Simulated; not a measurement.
**GaHClO (quartet): wB97M-V, B2PLYP, RPA-PBE over vertical spin and charge gaps and displaced geometries, cc-pVDZ**

Aim: run GaHClO (quartet) with these functionals over vertical spin and charge gaps and displaced geometries, and hold them against the top wave-function level at the same points.

Computed with an electronic-structure code, Gaussian basis. Level: cc-pVDZ, all electrons in the functionals, frozen cores in the correlation of double hybrids and RPA.

To be run: wB97M-V, B2PLYP, RPA-PBE, at charge 0, quartet; charge 0, doublet; charge 0, sextet; charge 1, triplet; charge 1, quintet; displaced geometry v1; displaced geometry v2.

39 further runs of the same task are left out: 10 for a known fault of the program, 14 that didn't finish, 15 set aside as unsound or not needed. Runs told in other sessions of the task aren't counted.

## 1. The geometry

The geometry is a PBE0/def2-TZVP stationary point (not a proven minimum). No spin-orbit coupling is included. The filled d shell of Ga may be among the frozen orbitals whatever the setting's name suggests.

4 atoms, charge 0, spin multiplicity 4.

Atoms are counted from 1 here; the program's logs count them from 0.

Bond lengths: Cl1–Ga3 2.485 Å, O2–Ga3 2.044 Å, Ga3–H4 1.646 Å. Angles: Cl1–Ga3–O2 58.9°, Cl1–Ga3–H4 154.9°, O2–Ga3–H4 96.0°.

No dispersion term is added; wB97M-V holds VV10 nonlocal correlation.

The geometry shown and the zero of energy belong to the point charge 0, quartet. The yardstick, UCCSDT(Q), and other wave-function levels (R restricted, U unrestricted, valence and pair active spaces) come from earlier runs.

## 2. wB97M-V, charge 0, quartet

in.yaml reads:

```yaml
crystal:
  periodic: [false, false, false]
  atoms:
    - {symbol: Cl, position_ang: [0.000000, -0.267554, 1.633067]}
    - {symbol: O, position_ang: [0.000000, 1.510446, 0.238746]}
    - {symbol: Ga, position_ang: [0.000000, -0.217939, -0.851528]}
    - {symbol: H, position_ang: [0.000000, 0.510707, -2.327383]}
basis:
  gaussian: {orbitals: cc-pVDZ}
magnetization: {spin_polarized: true, initial_magnetization: 3}
hamiltonian: {xc: {name: wB97M-V}}
output: {forces: true, orbitals: {seedname: orbitals}}
```

On the command line:

```bash
$ dft run in.yaml --threads 1 --pin off --events-out ev --progress --plain --max-ram 2393MiB
```

Log, shortened:

```text
Functional definition: wB97M-V
  name "wB97M-V"
  cite "Mardirossian & Head-Gordon, J. Chem. Phys. 144, 214110 (2016) doi:10.1063/1.4952647"
  cite "Becke, J. Chem. Phys. 107, 8554 (1997) doi:10.1063/1.475007"
  cite "Vydrov & Van Voorhis, J. Chem. Phys. 133, 244103 (2010) doi:10.1063/1.3521275"
  # Of w^i u^j: cxij and so on, Table III.
[...]
  gx(w, u) = 1 - cx + cx01*u + cx10*w
  gss(w, u) = css00 + css04*u^4 + css10*w + css20*w^2 + css43*w^4*u^3
  gos(w, u) = cos00 + cos10*w + (cos20 + cos21*u)*w^2 + (cos60 + cos61*u)*w^6
[...]
      + integral(e_c_pw_mod_opposite_spin*gos(b97_w_opposite, b97_u_opposite)) + vv10(b, c)
690 factors; integrals over basis functions are off by at most 7.6e-4 eV
167 factors; integrals over basis functions are off by at most 1.8e-5 eV
[...]
mean field -66955.01267022 eV, -2460.5513318931 hartree, gradient 1.5e-5 eV, S^2 3.764844; 1 other end points of the search recorded, 0 dependent functions left out
[...]
reference -66955.01270811 eV, -2460.5513332854 hartree; 30, 27 occupied and 34, 37 virtual orbitals, 690 factors
Total energy: -66955.01270811 eV, -2460.5513332854 hartree
Atom 0 at     0.000000    -0.267554     1.633067 Å, force     0.000000    -0.096486     0.227435 eV/Å
Atom 1 at     0.000000     1.510446     0.238746 Å, force     0.000000     0.296496     0.047157 eV/Å
Atom 2 at     0.000000    -0.217939    -0.851528 Å, force    -0.000000    -0.191525    -0.310047 eV/Å
Atom 3 at     0.000000     0.510707    -2.327383 Å, force     0.000000    -0.008485     0.035455 eV/Å
Dipole moment:     0.000000    -0.086493    -0.401826 e Å
```

Run time: 13 s. Hardware: 1 thread of INTEL XEON PLATINUM 8581C at 2.30GHz, shared host; peak memory 0.32 GiB.

From the report: ⟨S²⟩ of the determinant 3.765 (pure quartet: 3.75).

## 3. wB97M-V, charge 0, doublet

Edit in.yaml of step 2 so:

```diff
@@ -9,3 +9,3 @@
   gaussian: {orbitals: cc-pVDZ}
-magnetization: {spin_polarized: true, initial_magnetization: 3}
+magnetization: {spin_polarized: true, initial_magnetization: 1}
 hamiltonian: {xc: {name: wB97M-V}}
```

Launched as before.

Log, shortened:

```text
Functional definition: wB97M-V
  name "wB97M-V"
  cite "Mardirossian & Head-Gordon, J. Chem. Phys. 144, 214110 (2016) doi:10.1063/1.4952647"
  cite "Becke, J. Chem. Phys. 107, 8554 (1997) doi:10.1063/1.475007"
  cite "Vydrov & Van Voorhis, J. Chem. Phys. 133, 244103 (2010) doi:10.1063/1.3521275"
  # Of w^i u^j: cxij and so on, Table III.
[...]
  gx(w, u) = 1 - cx + cx01*u + cx10*w
  gss(w, u) = css00 + css04*u^4 + css10*w + css20*w^2 + css43*w^4*u^3
  gos(w, u) = cos00 + cos10*w + (cos20 + cos21*u)*w^2 + (cos60 + cos61*u)*w^6
[...]
      + integral(e_c_pw_mod_opposite_spin*gos(b97_w_opposite, b97_u_opposite)) + vv10(b, c)
690 factors; integrals over basis functions are off by at most 7.6e-4 eV
167 factors; integrals over basis functions are off by at most 1.8e-5 eV
[...]
mean field -66955.44426595 eV, -2460.5671927436 hartree, gradient 5.3e-5 eV, S^2 0.765892; 6 other end points of the search recorded, 0 dependent functions left out
[...]
reference -66955.44430504 eV, -2460.5671941801 hartree; 29, 28 occupied and 35, 36 virtual orbitals, 690 factors
Total energy: -66955.44430504 eV, -2460.5671941801 hartree
Atom 0 at     0.000000    -0.267554     1.633067 Å, force     0.000000    -2.405154    -1.052132 eV/Å
Atom 1 at     0.000000     1.510446     0.238746 Å, force     0.000000    -1.328597    -3.177673 eV/Å
Atom 2 at     0.000000    -0.217939    -0.851528 Å, force    -0.000000     5.360025     3.659127 eV/Å
Atom 3 at     0.000000     0.510707    -2.327383 Å, force     0.000000    -1.626274     0.570678 eV/Å
Dipole moment:     0.000000    -0.744195    -1.004693 e Å
```

Wall time 16 s (1 thread of INTEL XEON PLATINUM 8581C at 2.30GHz, shared host); peak memory 0.3 GiB.

From the report: ⟨S²⟩ of the determinant 0.766 (pure doublet: 0.75).

From charge 0, quartet: -431.6 meV.

## 4. wB97M-V, charge 0, sextet

Edit in.yaml of step 3 so:

```diff
@@ -9,4 +9,4 @@
   gaussian: {orbitals: cc-pVDZ}
-magnetization: {spin_polarized: true, initial_magnetization: 1}
+magnetization: {spin_polarized: true, initial_magnetization: 5}
 hamiltonian: {xc: {name: wB97M-V}}
-output: {forces: true, orbitals: {seedname: orbitals}}
+output: {orbitals: {seedname: orbitals}}
```

The command is unchanged.

Log, shortened:

```text
Functional definition: wB97M-V
  name "wB97M-V"
  cite "Mardirossian & Head-Gordon, J. Chem. Phys. 144, 214110 (2016) doi:10.1063/1.4952647"
  cite "Becke, J. Chem. Phys. 107, 8554 (1997) doi:10.1063/1.475007"
  cite "Vydrov & Van Voorhis, J. Chem. Phys. 133, 244103 (2010) doi:10.1063/1.3521275"
  # Of w^i u^j: cxij and so on, Table III.
[...]
  gx(w, u) = 1 - cx + cx01*u + cx10*w
  gss(w, u) = css00 + css04*u^4 + css10*w + css20*w^2 + css43*w^4*u^3
  gos(w, u) = cos00 + cos10*w + (cos20 + cos21*u)*w^2 + (cos60 + cos61*u)*w^6
[...]
      + integral(e_c_pw_mod_opposite_spin*gos(b97_w_opposite, b97_u_opposite)) + vv10(b, c)
690 factors; integrals over basis functions are off by at most 7.6e-4 eV
167 factors; integrals over basis functions are off by at most 1.8e-5 eV
[...]
mean field -66949.79082575 eV, -2460.3594326482 hartree, gradient 3.6e-5 eV, S^2 8.775498; 5 other end points of the search recorded, 0 dependent functions left out
reference -66949.79086183 eV, -2460.3594339742 hartree; 31, 26 occupied and 33, 38 virtual orbitals, 690 factors
Total energy: -66949.79086183 eV, -2460.3594339742 hartree
```

It took 14 s on 1 thread of INTEL XEON PLATINUM 8581C at 2.30GHz, shared host; peak memory 0.31 GiB.

From the report: ⟨S²⟩ of the determinant 8.775 (pure sextet: 8.75).

From charge 0, quartet: +5221.8 meV.

## 5. wB97M-V, charge 1, triplet

Edit in.yaml of step 4 so:

```diff
@@ -9,4 +9,5 @@
   gaussian: {orbitals: cc-pVDZ}
-magnetization: {spin_polarized: true, initial_magnetization: 5}
+total_charge: 1
+magnetization: {spin_polarized: true, initial_magnetization: 2}
 hamiltonian: {xc: {name: wB97M-V}}
-output: {orbitals: {seedname: orbitals}}
+output: {forces: true, orbitals: {seedname: orbitals}}
```

Launched as before.

Log, shortened:

```text
Functional definition: wB97M-V
  name "wB97M-V"
  cite "Mardirossian & Head-Gordon, J. Chem. Phys. 144, 214110 (2016) doi:10.1063/1.4952647"
  cite "Becke, J. Chem. Phys. 107, 8554 (1997) doi:10.1063/1.475007"
  cite "Vydrov & Van Voorhis, J. Chem. Phys. 133, 244103 (2010) doi:10.1063/1.3521275"
  # Of w^i u^j: cxij and so on, Table III.
[...]
  gx(w, u) = 1 - cx + cx01*u + cx10*w
  gss(w, u) = css00 + css04*u^4 + css10*w + css20*w^2 + css43*w^4*u^3
  gos(w, u) = cos00 + cos10*w + (cos20 + cos21*u)*w^2 + (cos60 + cos61*u)*w^6
[...]
      + integral(e_c_pw_mod_opposite_spin*gos(b97_w_opposite, b97_u_opposite)) + vv10(b, c)
690 factors; integrals over basis functions are off by at most 7.6e-4 eV
167 factors; integrals over basis functions are off by at most 1.8e-5 eV
[...]
mean field -66946.87675191 eV, -2460.2523424096 hartree, gradient 1.5e-5 eV, S^2 2.012879; 2 other end points of the search recorded, 0 dependent functions left out
[...]
reference -66946.87678997 eV, -2460.2523438085 hartree; 29, 27 occupied and 35, 37 virtual orbitals, 690 factors
Total energy: -66946.87678997 eV, -2460.2523438085 hartree
Atom 0 at     0.000000    -0.267554     1.633067 Å, force     0.000000    -0.887106    -2.265444 eV/Å
Atom 1 at     0.000000     1.510446     0.238746 Å, force     0.000000     0.443427    -0.229801 eV/Å
Atom 2 at     0.000000    -0.217939    -0.851528 Å, force    -0.000000     1.801176     1.716254 eV/Å
Atom 3 at     0.000000     0.510707    -2.327383 Å, force     0.000000    -1.357497     0.778991 eV/Å
Dipole moment:     0.000000    -0.323486    -0.901640 e Å
```

It took 21 s on 1 thread of INTEL XEON PLATINUM 8581C at 2.30GHz, shared host; peak memory 0.33 GiB.

From the report: ⟨S²⟩ of the determinant 2.013 (pure triplet: 2.00).

From charge 0, quartet: +8135.9 meV.

## 6. wB97M-V, charge 1, quintet

Edit in.yaml of step 5 so:

```diff
@@ -10,3 +10,3 @@
 total_charge: 1
-magnetization: {spin_polarized: true, initial_magnetization: 2}
+magnetization: {spin_polarized: true, initial_magnetization: 4}
 hamiltonian: {xc: {name: wB97M-V}}
```

The command is unchanged.

Log, shortened:

```text
Functional definition: wB97M-V
  name "wB97M-V"
  cite "Mardirossian & Head-Gordon, J. Chem. Phys. 144, 214110 (2016) doi:10.1063/1.4952647"
  cite "Becke, J. Chem. Phys. 107, 8554 (1997) doi:10.1063/1.475007"
  cite "Vydrov & Van Voorhis, J. Chem. Phys. 133, 244103 (2010) doi:10.1063/1.3521275"
  # Of w^i u^j: cxij and so on, Table III.
[...]
  gx(w, u) = 1 - cx + cx01*u + cx10*w
  gss(w, u) = css00 + css04*u^4 + css10*w + css20*w^2 + css43*w^4*u^3
  gos(w, u) = cos00 + cos10*w + (cos20 + cos21*u)*w^2 + (cos60 + cos61*u)*w^6
[...]
      + integral(e_c_pw_mod_opposite_spin*gos(b97_w_opposite, b97_u_opposite)) + vv10(b, c)
690 factors; integrals over basis functions are off by at most 7.6e-4 eV
167 factors; integrals over basis functions are off by at most 1.8e-5 eV
[...]
mean field -66943.87992693 eV, -2460.1422111231 hartree, gradient 2.7e-6 eV, S^2 6.031796; 9 other end points of the search recorded, 0 dependent functions left out
[...]
reference -66943.87996425 eV, -2460.1422124946 hartree; 30, 26 occupied and 34, 38 virtual orbitals, 690 factors
Total energy: -66943.87996425 eV, -2460.1422124946 hartree
Atom 0 at     0.000000    -0.267554     1.633067 Å, force     0.000000     0.263921     0.626468 eV/Å
Atom 1 at     0.000000     1.510446     0.238746 Å, force     0.000000     1.075857     0.448813 eV/Å
Atom 2 at     0.000000    -0.217939    -0.851528 Å, force    -0.000000    -2.263732    -0.691627 eV/Å
Atom 3 at     0.000000     0.510707    -2.327383 Å, force     0.000000     0.923954    -0.383653 eV/Å
Dipole moment:     0.000000     0.037957    -0.389613 e Å
```

Run time: 30 s. Hardware: 1 thread of INTEL XEON PLATINUM 8581C at 2.30GHz, shared host; peak memory 0.33 GiB.

From the report: ⟨S²⟩ of the determinant 6.032 (pure quintet: 6.00).

From charge 0, quartet: +11132.7 meV.

## 7. wB97M-V, displaced geometry v1

in.yaml reads:

```yaml
crystal:
  periodic: [false, false, false]
  atoms:
    - {symbol: Cl, position_ang: [-0.026327, -0.289912, 1.665407]}
    - {symbol: O, position_ang: [-0.027160, 1.471946, 0.259933]}
    - {symbol: Ga, position_ang: [0.020804, -0.197129, -0.872955]}
    - {symbol: H, position_ang: [-0.081973, 0.468703, -2.319007]}
basis:
  gaussian: {orbitals: cc-pVDZ}
magnetization: {spin_polarized: true, initial_magnetization: 3}
hamiltonian: {xc: {name: wB97M-V}}
output: {forces: true, orbitals: {seedname: orbitals}}
```

The command is unchanged.

Log, shortened:

```text
Functional definition: wB97M-V
  name "wB97M-V"
  cite "Mardirossian & Head-Gordon, J. Chem. Phys. 144, 214110 (2016) doi:10.1063/1.4952647"
  cite "Becke, J. Chem. Phys. 107, 8554 (1997) doi:10.1063/1.475007"
  cite "Vydrov & Van Voorhis, J. Chem. Phys. 133, 244103 (2010) doi:10.1063/1.3521275"
  # Of w^i u^j: cxij and so on, Table III.
[...]
  gx(w, u) = 1 - cx + cx01*u + cx10*w
  gss(w, u) = css00 + css04*u^4 + css10*w + css20*w^2 + css43*w^4*u^3
  gos(w, u) = cos00 + cos10*w + (cos20 + cos21*u)*w^2 + (cos60 + cos61*u)*w^6
[...]
      + integral(e_c_pw_mod_opposite_spin*gos(b97_w_opposite, b97_u_opposite)) + vv10(b, c)
690 factors; integrals over basis functions are off by at most 8.8e-4 eV
167 factors; integrals over basis functions are off by at most 1.8e-5 eV
[...]
mean field -66955.00510522 eV, -2460.5510538845 hartree, gradient 2.6e-5 eV, S^2 3.764417; 4 other end points of the search recorded, 0 dependent functions left out
[...]
reference -66955.00514344 eV, -2460.5510552890 hartree; 30, 27 occupied and 34, 37 virtual orbitals, 690 factors
Total energy: -66955.00514344 eV, -2460.5510552890 hartree
Atom 0 at    -0.026327    -0.289912     1.665407 Å, force    -0.057696    -0.074511     0.143986 eV/Å
Atom 1 at    -0.027160     1.471946     0.259933 Å, force     0.019224     0.302848     0.062827 eV/Å
Atom 2 at     0.020804    -0.197129    -0.872955 Å, force     0.144825    -0.445866     0.171817 eV/Å
Atom 3 at    -0.081973     0.468703    -2.319007 Å, force    -0.106354     0.217529    -0.378630 eV/Å
Dipole moment:     0.004394    -0.078325    -0.449998 e Å
```

It took 16 s on 1 thread of INTEL XEON PLATINUM 8581C at 2.30GHz, shared host; peak memory 0.32 GiB.

From the report: ⟨S²⟩ of the determinant 3.764 (pure quartet: 3.75).

From charge 0, quartet: +7.6 meV.

## 8. wB97M-V, displaced geometry v2

in.yaml reads:

```yaml
crystal:
  periodic: [false, false, false]
  atoms:
    - {symbol: Cl, position_ang: [0.071993, -0.254273, 1.629423]}
    - {symbol: O, position_ang: [-0.092881, 1.532101, 0.246696]}
    - {symbol: Ga, position_ang: [-0.016260, -0.228708, -0.851759]}
    - {symbol: H, position_ang: [0.066848, 0.444669, -2.309400]}
basis:
  gaussian: {orbitals: cc-pVDZ}
magnetization: {spin_polarized: true, initial_magnetization: 3}
hamiltonian: {xc: {name: wB97M-V}}
output: {forces: true, orbitals: {seedname: orbitals}}
```

Same command.

Log, shortened:

```text
Functional definition: wB97M-V
  name "wB97M-V"
  cite "Mardirossian & Head-Gordon, J. Chem. Phys. 144, 214110 (2016) doi:10.1063/1.4952647"
  cite "Becke, J. Chem. Phys. 107, 8554 (1997) doi:10.1063/1.475007"
  cite "Vydrov & Van Voorhis, J. Chem. Phys. 133, 244103 (2010) doi:10.1063/1.3521275"
  # Of w^i u^j: cxij and so on, Table III.
[...]
  gx(w, u) = 1 - cx + cx01*u + cx10*w
  gss(w, u) = css00 + css04*u^4 + css10*w + css20*w^2 + css43*w^4*u^3
  gos(w, u) = cos00 + cos10*w + (cos20 + cos21*u)*w^2 + (cos60 + cos61*u)*w^6
[...]
      + integral(e_c_pw_mod_opposite_spin*gos(b97_w_opposite, b97_u_opposite)) + vv10(b, c)
690 factors; integrals over basis functions are off by at most 8.8e-4 eV
167 factors; integrals over basis functions are off by at most 1.7e-5 eV
[...]
mean field -66955.02130572 eV, -2460.5516492416 hartree, gradient 2.1e-5 eV, S^2 3.764252; 2 other end points of the search recorded, 0 dependent functions left out
[...]
reference -66955.02134371 eV, -2460.5516506378 hartree; 30, 27 occupied and 34, 37 virtual orbitals, 690 factors
Total energy: -66955.02134371 eV, -2460.5516506378 hartree
Atom 0 at     0.071993    -0.254273     1.629423 Å, force     0.107280    -0.084053     0.178949 eV/Å
Atom 1 at    -0.092881     1.532101     0.246696 Å, force    -0.052655     0.120919    -0.104774 eV/Å
Atom 2 at    -0.016260    -0.228708    -0.851759 Å, force    -0.195963    -0.234103     0.184469 eV/Å
Atom 3 at     0.066848     0.444669    -2.309400 Å, force     0.141338     0.197237    -0.258643 eV/Å
Dipole moment:     0.001114    -0.081690    -0.430624 e Å
```

Wall time 15 s (1 thread of INTEL XEON PLATINUM 8581C at 2.30GHz, shared host); peak memory 0.32 GiB.

From the report: ⟨S²⟩ of the determinant 3.764 (pure quartet: 3.75).

From charge 0, quartet: -8.6 meV.

## 9. B2PLYP, charge 0, quartet

in.yaml reads:

```yaml
crystal:
  periodic: [false, false, false]
  atoms:
    - {symbol: Cl, position_ang: [0.000000, -0.267554, 1.633067]}
    - {symbol: O, position_ang: [0.000000, 1.510446, 0.238746]}
    - {symbol: Ga, position_ang: [0.000000, -0.217939, -0.851528]}
    - {symbol: H, position_ang: [0.000000, 0.510707, -2.327383]}
basis:
  gaussian: {orbitals: cc-pVDZ}
magnetization: {spin_polarized: true, initial_magnetization: 3}
hamiltonian: {xc: {name: B2PLYP}}
correlation: {electrons: outside_noble_gas}
```

Launched as before.

Log, shortened:

```text
Functional definition: B2PLYP
  name "B2PLYP"
  cite "Grimme, J. Chem. Phys. 124, 034108 (2006) doi:10.1063/1.2148954"
  cite "Becke, Phys. Rev. A 38, 3098 (1988) doi:10.1103/PhysRevA.38.3098"
  cite "Lee, Yang & Parr, Phys. Rev. B 37, 785 (1988) doi:10.1103/PhysRevB.37.785"
[...]
690 factors; integrals over basis functions are off by at most 7.6e-4 eV
[...]
mean field -66939.15817804 eV, -2459.9686900518 hartree, gradient 4.2e-6 eV, S^2 3.773871; 2 other end points of the search recorded, 0 dependent functions left out
20 core orbitals not correlated, not the lowest: weight in the atoms' cores, before any rotation towards them, 0.680 or more for the frozen orbitals, at most 0.330 for the correlated occupied ones
reference -66939.15830608 eV, -2459.9686947573 hartree; 10, 7 occupied and 34, 37 virtual orbitals, 690 factors
second order -10.90975716 eV of doubles, -0.00000000 eV of singles
Total energy: -66942.10394051 eV, -2460.0769448261 hartree
```

Wall time 3.8 s (1 thread of INTEL XEON PLATINUM 8581C at 2.30GHz, shared host).

From the report: ⟨S²⟩ of the determinant 3.774 (pure quartet: 3.75).

## 10. B2PLYP, charge 0, doublet

Edit in.yaml of step 9 so:

```diff
@@ -9,3 +9,3 @@
   gaussian: {orbitals: cc-pVDZ}
-magnetization: {spin_polarized: true, initial_magnetization: 3}
+magnetization: {spin_polarized: true, initial_magnetization: 1}
 hamiltonian: {xc: {name: B2PLYP}}
```

Launched as before.

Log, shortened:

```text
Functional definition: B2PLYP
  name "B2PLYP"
  cite "Grimme, J. Chem. Phys. 124, 034108 (2006) doi:10.1063/1.2148954"
  cite "Becke, Phys. Rev. A 38, 3098 (1988) doi:10.1103/PhysRevA.38.3098"
  cite "Lee, Yang & Parr, Phys. Rev. B 37, 785 (1988) doi:10.1103/PhysRevB.37.785"
[...]
690 factors; integrals over basis functions are off by at most 7.6e-4 eV
[...]
mean field -66939.19009872 eV, -2459.9698631151 hartree, gradient 6.5e-6 eV, S^2 0.769614; 6 other end points of the search recorded, 0 dependent functions left out
20 core orbitals not correlated: weight in the atoms' cores, before any rotation towards them, 0.905 or more for the frozen orbitals, at most 0.116 for the correlated occupied ones
reference -66939.19023011 eV, -2459.9698679438 hartree; 9, 8 occupied and 35, 36 virtual orbitals, 690 factors
second order -12.59140265 eV of doubles, -0.00000000 eV of singles
Total energy: -66942.58990883 eV, -2460.0948038322 hartree
```

Run time: 7.5 s. Hardware: 1 thread of INTEL XEON PLATINUM 8581C at 2.30GHz, shared host.

From the report: ⟨S²⟩ of the determinant 0.770 (pure doublet: 0.75).

From charge 0, quartet: -486.0 meV.

## 11. B2PLYP, charge 0, sextet

Edit in.yaml of step 10 so:

```diff
@@ -9,3 +9,3 @@
   gaussian: {orbitals: cc-pVDZ}
-magnetization: {spin_polarized: true, initial_magnetization: 1}
+magnetization: {spin_polarized: true, initial_magnetization: 5}
 hamiltonian: {xc: {name: B2PLYP}}
```

Launched as before.

Log, shortened:

```text
Functional definition: B2PLYP
  name "B2PLYP"
  cite "Grimme, J. Chem. Phys. 124, 034108 (2006) doi:10.1063/1.2148954"
  cite "Becke, Phys. Rev. A 38, 3098 (1988) doi:10.1103/PhysRevA.38.3098"
  cite "Lee, Yang & Parr, Phys. Rev. B 37, 785 (1988) doi:10.1103/PhysRevB.37.785"
[...]
690 factors; integrals over basis functions are off by at most 7.6e-4 eV
[...]
mean field -66934.17408066 eV, -2459.7855278517 hartree, gradient 8.3e-6 eV, S^2 8.792184; 6 other end points of the search recorded, 0 dependent functions left out
20 core orbitals not correlated, not the lowest: weight in the atoms' cores, before any rotation towards them, 0.867 or more for the frozen orbitals, at most 0.185 for the correlated occupied ones
reference -66934.17421487 eV, -2459.7855327838 hartree; 11, 6 occupied and 33, 38 virtual orbitals, 690 factors
second order -10.43916986 eV of doubles, -0.00000000 eV of singles
Total energy: -66936.99279074 eV, -2459.8891135363 hartree
```

It took 6 s on 1 thread of INTEL XEON PLATINUM 8581C at 2.30GHz, shared host.

From the report: ⟨S²⟩ of the determinant 8.792 (pure sextet: 8.75).

From charge 0, quartet: +5111.1 meV.

[end of part 1 of 2]

Hardware for the timed runs behind this: one thread of Intel Xeon Platinum 8581C. The machines were shared with other jobs. The program was a development build.
